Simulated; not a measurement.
# GeH₃I: single points with varied inputs

How do the results and run time of GeH₃I respond when the settings are drawn wide?

The runs use an electronic-structure code, Gaussian basis; the settings change from run to run.

## Step 1: The geometry

The geometry comes from an earlier relaxation with PBE0-D4 in a triple-zeta def2 set; it is a stationary point. I takes a core potential in def2 sets; no spin-orbit term is included.

SMILES `[GeH3][I]`, 5 atoms, charge 0, spin multiplicity 1.

Atoms are counted from 1 here; the program's logs count them from 0.

Bond lengths: Ge1–I2 2.514 Å, Ge1–H3 1.532 Å, Ge1–H4 1.532 Å, Ge1–H5 1.532 Å. Angles: I2–Ge1–H3 107.5°, I2–Ge1–H4 107.5°, I2–Ge1–H5 107.5°, H3–Ge1–H4 111.3°, H3–Ge1–H5 111.3°, H4–Ge1–H5 111.3°.

## Step 2: CAM-B3LYP/def2-TZVPD

Options: charge -1, multiplicity 2, D4 dispersion, high accuracy.

Contents of in.yaml:

```yaml
crystal:
  periodic: [false, false, false]
  atoms:
    - {symbol: Ge, position_ang: [-0.009335, 0.021044, -0.230426]}
    - {symbol: I, position_ang: [0.205697, -0.377097, 2.242655]}
    - {symbol: H, position_ang: [-0.354624, 1.499913, -0.431655]}
    - {symbol: H, position_ang: [-1.128151, -0.887971, -0.748800]}
    - {symbol: H, position_ang: [1.336313, -0.329489, -0.873174]}
basis:
  gaussian: {orbitals: def2-TZVPD}
total_charge: -1
magnetization: {spin_polarized: true, initial_magnetization: 1}
hamiltonian: {xc: {name: CAM-B3LYP}, dispersion: d4}
accuracy: high
output: {forces: true}
```

Run with:

```
> dft run in.yaml --threads 4 --pin off --events-out ev --progress --plain --max-ram 10444MiB
```

The program printed (excerpt; [...] marks lines left out):

```text
Functional definition: CAM-B3LYP
  name "CAM-B3LYP"
  cite "Yanai, Tew & Handy, Chem. Phys. Lett. 393, 51 (2004) doi:10.1016/j.cplett.2004.06.011"
  cite "Iikura, Tsuneda, Yanai & Hirao, J. Chem. Phys. 115, 3540 (2001) doi:10.1063/1.1383587"
  cite "Becke, Phys. Rev. A 38, 3098 (1988) doi:10.1103/PhysRevA.38.3098"
  cite "Lee, Yang & Parr, Phys. Rev. B 37, 785 (1988) doi:10.1103/PhysRevB.37.785"
  cite "Vosko, Wilk & Nusair, Can. J. Phys. 58, 1200 (1980) doi:10.1139/p80-159"
[...]
  # Exact exchange under (alpha + beta erf(omega r))/r, Becke's under what is left of 1/r.
[...]
2364 factors; integrals over basis functions are off by at most 4.4e-9 eV
561 factors; integrals over basis functions are off by at most 1.6e-9 eV
[...]
mean field -64672.03836877 eV, -2376.6535737704 hartree, gradient 9.4e-8 eV, S^2 0.752910; 4 other end points of the search recorded, 0 dependent functions left out
[...]
reference -64672.03838340 eV, -2376.6535743079 hartree; 31, 30 occupied and 109, 110 virtual orbitals, 2364 factors
Total energy: -64672.13406441 eV, -2376.6570905202 hartree
Atom 0 at    -0.009335     0.021044    -0.230426 Å, force    -0.122591     0.226997    -1.409851 eV/Å
Atom 1 at     0.205697    -0.377097     2.242655 Å, force     0.235155    -0.435396     2.704518 eV/Å
Atom 2 at    -0.354624     1.499913    -0.431655 Å, force    -0.076748     0.249792    -0.399106 eV/Å
Atom 3 at    -1.128151    -0.887971    -0.748800 Å, force    -0.175962    -0.056514    -0.439805 eV/Å
Atom 4 at     1.336313    -0.329489    -0.873174 Å, force     0.140146     0.015121    -0.455757 eV/Å
Dipole moment:    -0.020122     0.037257    -0.231418 e Å
```

It took 21 s on 4 threads of Intel Xeon Platinum 8488C, shared host; peak memory 0.99 GiB.

Largest force 2.749 eV/Å, ⟨S²⟩ 0.753.

## Step 3: B3LYP5/ANO-RCC-VTZP

Options: finite nuclei, a point charge of 2.00 e beside it, the search for lower states set to full.

Edit in.yaml of step 2 so:

```diff
@@ -9,7 +9,4 @@
 basis:
-  gaussian: {orbitals: def2-TZVPD}
-total_charge: -1
-magnetization: {spin_polarized: true, initial_magnetization: 1}
-hamiltonian: {xc: {name: CAM-B3LYP}, dispersion: d4}
-accuracy: high
-output: {forces: true}
+  gaussian: {orbitals: ANO-RCC-VTZP, nuclear_model: gaussian, point_charges: [{charge: 2.00, position_ang: [3.888, 0.765, -0.389]}]}
+hamiltonian: {xc: {name: B3LYP5}}
+scf: {lower_state_search: full}
```

Launched as before.

The program printed (excerpt; [...] marks lines left out):

```text
Functional definition: B3LYP5
  name "B3LYP5"
  cite "Stephens, Devlin, Chabalowski & Frisch, J. Phys. Chem. 98, 11623 (1994) doi:10.1021/j100096a001"
  cite "Becke, Phys. Rev. A 38, 3098 (1988) doi:10.1103/PhysRevA.38.3098"
  cite "Lee, Yang & Parr, Phys. Rev. B 37, 785 (1988) doi:10.1103/PhysRevB.37.785"
  cite "Vosko, Wilk & Nusair, Can. J. Phys. 58, 1200 (1980) doi:10.1139/p80-159"
[...]
1492 factors; their error is unknown
[...]
mean field -250776.08402252 eV, -9215.8511056927 hartree, gradient 3.3e-5 eV, S^2 0.000000; 0 other end points of the search recorded, 0 dependent functions left out
reference -250776.08429528 eV, -9215.8511157166 hartree; 44, 44 occupied and 109, 109 virtual orbitals, 1492 factors
Total energy: -250776.08429528 eV, -9215.8511157166 hartree
Relativity: scalar
```

Wall time 3.4 s (4 threads of Intel Xeon Platinum 8488C, shared host); peak memory 0.45 GiB.

## Step 4: wB97/def2-SVP

Edit in.yaml of step 3 so:

```diff
@@ -9,4 +9,3 @@
 basis:
-  gaussian: {orbitals: ANO-RCC-VTZP, nuclear_model: gaussian, point_charges: [{charge: 2.00, position_ang: [3.888, 0.765, -0.389]}]}
-hamiltonian: {xc: {name: B3LYP5}}
-scf: {lower_state_search: full}
+  gaussian: {orbitals: def2-SVP}
+hamiltonian: {xc: {name: wB97}}
```

Launched as before.

The program printed (excerpt; [...] marks lines left out):

```text
Functional definition: wB97
  name "wB97"
  cite "Chai & Head-Gordon, J. Chem. Phys. 128, 084106 (2008) doi:10.1063/1.2834918"
  cite "Becke, J. Chem. Phys. 107, 8554 (1997) doi:10.1063/1.475007"
[...]
  # The coefficients of nought are those of the uniform gas.
[...]
      + integral(e_c_pw_opposite_spin*poly(b97_u_opposite, 1, cos1, cos2, cos3, cos4))
841 factors; their error is unknown
248 factors; integrals over basis functions are off by at most 9.1e-6 eV
[...]
mean field -64666.80940213 eV, -2376.4614127904 hartree, gradient 5.0e-5 eV, S^2 0.000000; 0 other end points of the search recorded, 0 dependent functions left out
reference -64666.80939434 eV, -2376.4614125043 hartree; 30, 30 occupied and 43, 43 virtual orbitals, 841 factors
Total energy: -64666.80939434 eV, -2376.4614125043 hartree
```

Run time: 1.6 s. Hardware: 4 threads of Intel Xeon Platinum 8488C, shared host.

## Step 5: PBEsol/def2-TZVPD

Set apart from the defaults: charge +1, multiplicity 2, a grid of angular degree 23.

Edit in.yaml of step 4 so:

```diff
@@ -9,3 +9,5 @@
 basis:
-  gaussian: {orbitals: def2-SVP}
-hamiltonian: {xc: {name: wB97}}
+  gaussian: {orbitals: def2-TZVPD, final_grid: {core_spheres: 8, valence_spheres: 7, degree: 23}}
+total_charge: 1
+magnetization: {spin_polarized: true, initial_magnetization: 1}
+hamiltonian: {xc: {name: PBEsol}}
```

The command is unchanged.

The program printed (excerpt; [...] marks lines left out):

```text
Functional definition: PBEsol
  name "PBEsol"
  cite "Perdew et al., Phys. Rev. Lett. 100, 136406 (2008) doi:10.1103/PhysRevLett.100.136406"
  cite "Perdew, Burke & Ernzerhof, Phys. Rev. Lett. 77, 3865 (1996) doi:10.1103/PhysRevLett.77.3865"
  parent pbesol
[...]
940 factors; their error is unknown
[...]
mean field -64601.33810007 eV, -2374.0553868177 hartree, gradient 1.9e-6 eV, S^2 0.752350; 8 other end points of the search recorded, 0 dependent functions left out
reference -64601.33813581 eV, -2374.0553881314 hartree; 30, 29 occupied and 110, 111 virtual orbitals, 940 factors
Total energy: -64601.33813581 eV, -2374.0553881314 hartree
```

Wall time 15 s (4 threads of Intel Xeon Platinum 8488C, shared host).

⟨S²⟩ 0.752.

## Step 6: wB97/def2-TZVPD

Options: coordinates scaled by 1.05, a point charge of -1.00 e beside it.

Contents of in.yaml:

```yaml
crystal:
  periodic: [false, false, false]
  atoms:
    - {symbol: Ge, position_ang: [-0.009802, 0.022096, -0.241947]}
    - {symbol: I, position_ang: [0.215981, -0.395952, 2.354787]}
    - {symbol: H, position_ang: [-0.372355, 1.574909, -0.453238]}
    - {symbol: H, position_ang: [-1.184558, -0.932370, -0.786240]}
    - {symbol: H, position_ang: [1.403129, -0.345963, -0.916832]}
basis:
  gaussian: {orbitals: def2-TZVPD, point_charges: [{charge: -1.00, position_ang: [4.776, 0.878, -0.737]}]}
hamiltonian: {xc: {name: wB97}}
output: {forces: true}
```

Launched as before.

The program printed (excerpt; [...] marks lines left out):

```text
Functional definition: wB97
  name "wB97"
  cite "Chai & Head-Gordon, J. Chem. Phys. 128, 084106 (2008) doi:10.1063/1.2834918"
  cite "Becke, J. Chem. Phys. 107, 8554 (1997) doi:10.1063/1.475007"
[...]
  # The coefficients of nought are those of the uniform gas.
[...]
      + integral(e_c_pw_opposite_spin*poly(b97_u_opposite, 1, cos1, cos2, cos3, cos4))
940 factors; their error is unknown
394 factors; integrals over basis functions are off by at most 4.4e-5 eV
[...]
mean field -64674.20440983 eV, -2376.7331743110 hartree, gradient 5.8e-5 eV, S^2 0.000000; 0 other end points of the search recorded, 0 dependent functions left out
[...]
reference -64674.20440042 eV, -2376.7331739651 hartree; 30, 30 occupied and 110, 110 virtual orbitals, 940 factors
Total energy: -64674.20440042 eV, -2376.7331739651 hartree
Atom 0 at    -0.009802     0.022096    -0.241947 Å, force     0.534325     0.046305    -0.188567 eV/Å
Atom 1 at     0.215981    -0.395952     2.354787 Å, force    -0.213470     0.178394    -1.179769 eV/Å
Atom 2 at    -0.372355     1.574909    -0.453238 Å, force     0.187760    -1.253783     0.244091 eV/Å
Atom 3 at    -1.184558    -0.932370    -0.786240 Å, force     0.788894     0.736930     0.499359 eV/Å
Atom 4 at     1.403129    -0.345963    -0.916832 Å, force    -1.173489     0.318342     0.657928 eV/Å
Dipole moment:     0.271904     0.125904    -0.543955 e Å
```

It took 2.2 s on 4 threads of Intel Xeon Platinum 8488C, shared host.

Largest force 1.382 eV/Å, dipole 2.98 D.

## Step 7: PBE0-DH/STO-3G

This run has the search for lower states set to light.

Contents of in.yaml:

```yaml
crystal:
  periodic: [false, false, false]
  atoms:
    - {symbol: Ge, position_ang: [-0.009335, 0.021044, -0.230426]}
    - {symbol: I, position_ang: [0.205697, -0.377097, 2.242655]}
    - {symbol: H, position_ang: [-0.354624, 1.499913, -0.431655]}
    - {symbol: H, position_ang: [-1.128151, -0.887971, -0.748800]}
    - {symbol: H, position_ang: [1.336313, -0.329489, -0.873174]}
basis:
  gaussian: {orbitals: STO-3G}
hamiltonian: {xc: {name: PBE0-DH}}
scf: {lower_state_search: light}
output: {forces: true}
```

Launched as before.

The program printed (excerpt; [...] marks lines left out):

```text
Functional definition: PBE0-DH
  name "PBE0-DH"
  cite "Brémond & Adamo, J. Chem. Phys. 135, 024106 (2011) doi:10.1063/1.3604569"
  cite "Perdew, Burke & Ernzerhof, Phys. Rev. Lett. 77, 3865 (1996) doi:10.1103/PhysRevLett.77.3865"
[...]
501 factors; integrals over basis functions are off by at most 2.1e-5 eV
[...]
mean field -242377.28545181 eV, -8907.2009511293 hartree, gradient 1.0e-6 eV, S^2 0.000000; 0 other end points of the search recorded, 0 dependent functions left out
27 core orbitals not correlated: weight in the atoms' cores, before any rotation towards them, 1.000 or more for the frozen orbitals, at most 0.000 for the correlated occupied ones
reference -242377.28546015 eV, -8907.2009514356 hartree; 17, 17 occupied and 4, 4 virtual orbitals, 501 factors
second order -1.58938498 eV of doubles, -0.00000000 eV of singles
[...]
Total energy: -242377.48413327 eV, -8907.2082525382 hartree
Atom 0 at    -0.009335     0.021044    -0.230426 Å, force    -0.111235     0.205969    -1.279257 eV/Å
Atom 1 at     0.205697    -0.377097     2.242655 Å, force    -0.031944     0.059149    -0.367365 eV/Å
Atom 2 at    -0.354624     1.499913    -0.431655 Å, force     0.456767    -1.968709     0.210628 eV/Å
Atom 3 at    -1.128151    -0.887971    -0.748800 Å, force     1.491433     1.225307     0.634816 eV/Å
Atom 4 at     1.336313    -0.329489    -0.873174 Å, force    -1.805021     0.478284     0.801178 eV/Å
Dipole moment:    -0.043429     0.080412    -0.499476 e Å
```

Wall time 0.75 s (4 threads of Intel Xeon Platinum 8488C, shared host).

Largest force 2.032 eV/Å, dipole 2.44 D.

## Step 8: PBE/def2-TZVPD

Set apart from the defaults: atoms shaken by 0.03 Å, finite nuclei, the search for lower states set to off.

Contents of in.yaml:

```yaml
crystal:
  periodic: [false, false, false]
  atoms:
    - {symbol: Ge, position_ang: [-0.001731, 0.020887, -0.245725]}
    - {symbol: I, position_ang: [0.207070, -0.428103, 2.205898]}
    - {symbol: H, position_ang: [-0.351107, 1.503485, -0.416763]}
    - {symbol: H, position_ang: [-1.095518, -0.865198, -0.710828]}
    - {symbol: H, position_ang: [1.315375, -0.355444, -0.874068]}
basis:
  gaussian: {orbitals: def2-TZVPD, nuclear_model: gaussian}
hamiltonian: {xc: {name: PBE}}
scf: {lower_state_search: off}
```

The command is unchanged.

The program printed (excerpt; [...] marks lines left out):

```text
Functional definition: PBE
  name "PBE"
  cite "Perdew, Burke & Ernzerhof, Phys. Rev. Lett. 77, 3865 (1996) doi:10.1103/PhysRevLett.77.3865"
  parent pbe
[...]
940 factors; their error is unknown
[...]
mean field -64659.57033769 eV, -2376.1953820792 hartree, gradient 2.5e-6 eV, S^2 0.000000; 0 other end points of the search recorded, 0 dependent functions left out
reference -64659.57038225 eV, -2376.1953837167 hartree; 30, 30 occupied and 110, 110 virtual orbitals, 940 factors
Total energy: -64659.57038225 eV, -2376.1953837167 hartree
Checks for a lower state left out: stability, starts, cluster_reference, orbital_swaps, neighbouring_geometries, increment
```

Wall time 0.45 s (4 threads of Intel Xeon Platinum 8488C, shared host).

## Step 9: LC-wPBE/def2-TZVPP

This run has finite nuclei.

Contents of in.yaml:

```yaml
crystal:
  periodic: [false, false, false]
  atoms:
    - {symbol: Ge, position_ang: [-0.009335, 0.021044, -0.230426]}
    - {symbol: I, position_ang: [0.205697, -0.377097, 2.242655]}
    - {symbol: H, position_ang: [-0.354624, 1.499913, -0.431655]}
    - {symbol: H, position_ang: [-1.128151, -0.887971, -0.748800]}
    - {symbol: H, position_ang: [1.336313, -0.329489, -0.873174]}
basis:
  gaussian: {orbitals: def2-TZVPP, nuclear_model: gaussian}
hamiltonian: {xc: {name: LC-wPBE}}
output: {forces: true}
```

The command is unchanged.

The program printed (excerpt; [...] marks lines left out):

```text
Functional definition: LC-wPBE
  name "LC-wPBE"
  cite "Vydrov & Scuseria, J. Chem. Phys. 125, 234109 (2006) doi:10.1063/1.2409292"
  cite "Heyd & Scuseria, J. Chem. Phys. 120, 7274 (2004) doi:10.1063/1.1668634"
  cite "Ernzerhof & Perdew, J. Chem. Phys. 109, 3313 (1998) doi:10.1063/1.476928"
  cite "Perdew, Burke & Ernzerhof, Phys. Rev. Lett. 77, 3865 (1996) doi:10.1103/PhysRevLett.77.3865"
  parent pbe
[...]
902 factors; their error is unknown
262 factors; integrals over basis functions are off by at most 1.3e-4 eV
[...]
mean field -64662.44494798 eV, -2376.3010220590 hartree, gradient 1.1e-5 eV, S^2 0.000000; 0 other end points of the search recorded, 0 dependent functions left out
[...]
reference -64662.44494799 eV, -2376.3010220592 hartree; 30, 30 occupied and 110, 110 virtual orbitals, 902 factors
Total energy: -64662.44494799 eV, -2376.3010220592 hartree
Atom 0 at    -0.009335     0.021044    -0.230426 Å, force     0.007980    -0.014781     0.091760 eV/Å
Atom 1 at     0.205697    -0.377097     2.242655 Å, force    -0.027164     0.050299    -0.312404 eV/Å
Atom 2 at    -0.354624     1.499913    -0.431655 Å, force     0.048358    -0.204740     0.038851 eV/Å
Atom 3 at    -1.128151    -0.887971    -0.748800 Å, force     0.154507     0.122930     0.082363 eV/Å
Atom 4 at     1.336313    -0.329489    -0.873174 Å, force    -0.183681     0.046292     0.099430 eV/Å
Dipole moment:    -0.030294     0.056091    -0.348414 e Å
```

It took 1 s on 4 threads of Intel Xeon Platinum 8488C, shared host.

Largest force 0.318 eV/Å, dipole 1.70 D.

## Step 10: r2SCAN0/def2-mTZVP

This run has charge +1, multiplicity 2, D4 dispersion, high accuracy.

Edit in.yaml of step 9 so:

```diff
@@ -9,4 +9,6 @@
 basis:
-  gaussian: {orbitals: def2-TZVPP, nuclear_model: gaussian}
-hamiltonian: {xc: {name: LC-wPBE}}
-output: {forces: true}
+  gaussian: {orbitals: def2-mTZVP}
+total_charge: 1
+magnetization: {spin_polarized: true, initial_magnetization: 1}
+hamiltonian: {xc: {name: r2SCAN0}, dispersion: d4}
+accuracy: high
```

The command is unchanged.

The program printed (excerpt; [...] marks lines left out):

```text
Functional definition: r2SCAN0
  name "r2SCAN0"
  cite "Bursch, Neugebauer, Ehlert & Grimme, J. Chem. Phys. 156, 134105 (2022) doi:10.1063/5.0086040"
  cite "Furness, Kaplan, Ning, Perdew & Sun, J. Phys. Chem. Lett. 11, 8208 (2020) doi:10.1021/acs.jpclett.0c02405"
  cite "Furness, Kaplan, Ning, Perdew & Sun, J. Phys. Chem. Lett. 11, 9248 (2020) doi:10.1021/acs.jpclett.0c03077"
  parent r2scan
[...]
1484 factors; integrals over basis functions are off by at most 4.7e-9 eV
[...]
mean field -64658.25617669 eV, -2376.1470875532 hartree, gradient 2.7e-8 eV, S^2 0.755006; 4 other end points of the search recorded, 0 dependent functions left out
reference -64658.25617932 eV, -2376.1470876497 hartree; 30, 29 occupied and 51, 52 virtual orbitals, 1484 factors
Total energy: -64658.27602965 eV, -2376.1478171359 hartree
```

Run time: 57 s. Hardware: 4 threads of Intel Xeon Platinum 8488C, shared host; peak memory 0.63 GiB.

⟨S²⟩ 0.755.

## Step 11: All runs side by side

```tsv
level	charge	multiplicity	geometry	functions	energy (eV)	time
CAM-B3LYP/def2-TZVPD	-1	2	relaxed	140	-64672.134	21 s
B3LYP5/ANO-RCC-VTZP	0	1	relaxed, point charge	153	-250776.084	3.4 s
wB97/def2-SVP	0	1	relaxed	73	-64666.809	1.6 s
PBEsol/def2-TZVPD	1	2	relaxed	140	-64601.338	15 s
wB97/def2-TZVPD	0	1	scaled, point charge	140	-64674.204	2.2 s
PBE0-DH/STO-3G	0	1	relaxed	48	-242377.484	0.75 s
PBE/def2-TZVPD	0	1	shaken	140	-64659.570	0.45 s
LC-wPBE/def2-TZVPP	0	1	relaxed	140	-64662.445	1 s
r2SCAN0/def2-mTZVP	1	2	relaxed	81	-64658.276	57 s
```

## Step 12: Summary of results

| quantity | value |
| --- | --- |
| runs | 9 |
| quickest | PBE/def2-TZVPD, 0.45 s |
| slowest | r2SCAN0/def2-mTZVP, 57 s |
| spread of total energies, same state and geometry | 177715.0 eV |
| dipole, same state and geometry | 1.70 to 2.44 D |

In words: r2SCAN0/def2-mTZVP took 127 times as long as PBE/def2-TZVPD. The jobs differ in tasks and options as well as level. The totals spread over 177715 eV; they can't be compared across methods or bases. At the PBE0-D4/def2-TZVP geometry and in the same state, runs without warnings or point charges leave forces up to 2.03 eV/Å (PBE0-DH/STO-3G).
